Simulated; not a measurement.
**Si: interstitial O**

What does interstitial O do to the electrons of Si (C2/m host)? The defect is relaxed in a supercell and its densities are compared with the perfect crystal's.

Program: an electronic-structure code. Level of theory: DFT PBE, scalar-relativistic, plane waves, PAW. These are calculated values, not measurements.

### 1 The structure to begin with

The structure is monoclinic, space group C2/m (No. 12). Conventional cell: a = 13.829 Å, b = 3.846 Å, c = 6.333 Å, α = 90.00°, β = 96.77°, γ = 90.00°. Around Si (site symmetry m) lie 4 Si at 2.34 to 2.38 Å. Si (site symmetry m) is surrounded by 4 Si at 2.38 to 2.41 Å. Around Si (site symmetry m) lie 4 Si at 2.32 to 2.34 Å. Around Si (site symmetry m) lie 4 Si at 2.32 to 2.41 Å.

Coordinates:

```cif
data_structure
_symmetry_space_group_name_H-M 'C2/m'
_symmetry_Int_Tables_number 12
_cell_length_a 13.8285
_cell_length_b 3.8459
_cell_length_c 6.3330
_cell_angle_alpha 90.000
_cell_angle_beta 96.773
_cell_angle_gamma 90.000
_cell_volume 334.46
loop_
_atom_site_label
_atom_site_type_symbol
_atom_site_symmetry_multiplicity
_atom_site_Wyckoff_symbol
_atom_site_fract_x
_atom_site_fract_y
_atom_site_fract_z
_atom_site_occupancy
Si1 Si 4 i 0.55553 0.50000 0.87396 1
Si2 Si 4 i 0.55900 0.00000 0.65340 1
Si3 Si 4 i 0.71274 0.50000 0.05731 1
Si4 Si 4 i 0.72711 0.00000 0.58558 1
```

The runs take a perfect supercell of 32 atoms; the defect goes to fractional position (0.500, 0.833, 0.417).

### 2 The perfect supercell

The input, input.yaml:

```yaml
crystal:
  lattice:
    - [-1.0e-06, -7.691861, 0.0]
    - [6.1674, 1.922965, 6.288814]
    - [-7.661131, 1.922965, 6.288814]
  atoms:
    - { symbol: Si, position: [0.218491, 0.492512, 0.381452] }
    - { symbol: Si, position: [0.468491, 0.992512, 0.881452] }
    - { symbol: Si, position: [0.718491, 0.492512, 0.381452] }
    - { symbol: Si, position: [0.968491, 0.992512, 0.881452] }
    - { symbol: Si, position: [0.031509, 0.007488, 0.118548] }
    - { symbol: Si, position: [0.281509, 0.507488, 0.618548] }
    - { symbol: Si, position: [0.531509, 0.007488, 0.118548] }
    - { symbol: Si, position: [0.781509, 0.507488, 0.618548] }
    - { symbol: Si, position: [0.163349, 0.885698, 0.767698] }
    - { symbol: Si, position: [0.663349, 0.885698, 0.767698] }
    - { symbol: Si, position: [0.413349, 0.385698, 0.267698] }
    - { symbol: Si, position: [0.913349, 0.385698, 0.267698] }
    - { symbol: Si, position: [0.086651, 0.614302, 0.732302] }
    - { symbol: Si, position: [0.586651, 0.614302, 0.732302] }
    - { symbol: Si, position: [0.336651, 0.114302, 0.232302] }
    - { symbol: Si, position: [0.836651, 0.114302, 0.232302] }
    - { symbol: Si, position: [0.014327, 0.241397, 0.815911] }
    - { symbol: Si, position: [0.514327, 0.241397, 0.815911] }
    - { symbol: Si, position: [0.264327, 0.741397, 0.315911] }
    - { symbol: Si, position: [0.764327, 0.741397, 0.315911] }
    - { symbol: Si, position: [0.235673, 0.258603, 0.684089] }
    - { symbol: Si, position: [0.735673, 0.258603, 0.684089] }
    - { symbol: Si, position: [0.485673, 0.758603, 0.184089] }
    - { symbol: Si, position: [0.985673, 0.758603, 0.184089] }
    - { symbol: Si, position: [0.146394, 0.019898, 0.565679] }
    - { symbol: Si, position: [0.646394, 0.019898, 0.565679] }
    - { symbol: Si, position: [0.396394, 0.519898, 0.065679] }
    - { symbol: Si, position: [0.896394, 0.519898, 0.065679] }
    - { symbol: Si, position: [0.103606, 0.480102, 0.934321] }
    - { symbol: Si, position: [0.603606, 0.480102, 0.934321] }
    - { symbol: Si, position: [0.353606, 0.980102, 0.434321] }
    - { symbol: Si, position: [0.853606, 0.980102, 0.434321] }
basis:
  ecutwfc: 420
  fft_grid_basis: typed
kpoints:
  mp_grid: { grid: [2, 2, 1] }
hamiltonian:
  xc: pbe
  pseudopotentials: { kind: paw }
scf:
  occupations: { method: gaussian, width: 0.05 }
output:
  forces: true
  stress: false
  eigenvalues: true
  bader: false
  write_density: true
  volumetric_format: npy
```

The run is started by

```console
$ dft run input.yaml --threads 4 --pin off --max-ram 10240MiB --backend cpu --events-out ev --progress --plain --runs-dir out
```

Output (excerpt; [...] marks lines left out):

```text
Warning: RAYON_NUM_THREADS=4 ignored (pool sized by the plan → 4); use --threads N
[...]
Pseudopotentials: kind: paw
Pseudopotential: Si, paw, valence charge 4, recommended cutoff 420 eV (normal), Si.paw
Functional definition: PBE
[...]
Crystal: 32 atoms, lattice volume = 668.923 Å³
Basis set: ecut = 420 eV, 13067 PW (Γ), exchange–correlation on 108×128×144 points (8 copies of the dense FFT grid, shifted against one another)
Bands: 96, of which v1, the nominal top of the filled ones, is band 64 counted from 1 (63 counted from 0)
Symmetry: 8 space group operations
Space group: C2/m (ITA 12), of the structure as read, at distance tolerance 8.7e-5 Å
k-points: 4
[...]
SCF iter   7: F=-20342.882565 eV  HF=-20342.882565 eV  |F-HF|=3.62e-9  |Δ(HF+E_count)|=   1.77e-7  Δρ=7.72e-7  dr2=8.41e-9  ethr=7.81e-11  ⟨swp⟩=10.5  Hψ=1358  notcnv=0
[...]
SCF converged after 7 iterations
Free energy (F): -20342.882565 eV
[...]
E sigma→0 (E₀):  -20342.882558 eV
Entropy (-TS):   -0.000013 eV (-0.000 meV/atom)
Fermi energy:    6.127522 eV
[...]
--- Forces (eV/Å), atoms counted from 1 ---
  atom   1  Si    -0.06081520     0.03558335     0.04783416
  atom   2  Si    -0.06081520     0.03558335     0.04783416
  atom   3  Si    -0.06081520     0.03558335     0.04783416
  atom   4  Si    -0.06081520     0.03558335     0.04783416
  atom   5  Si     0.06081520    -0.03558335    -0.04783416
  atom   6  Si     0.06081520    -0.03558335    -0.04783416
  atom   7  Si     0.06081520    -0.03558335    -0.04783416
  atom   8  Si     0.06081520    -0.03558335    -0.04783416
[...]
--- Band table (eV) ---
[...]
```

Run time: 3.3 s. Hardware: 4 threads of Arm Neoverse V2, shared host; peak memory 1.7 GiB.

(Continued in part 2 of 4.)
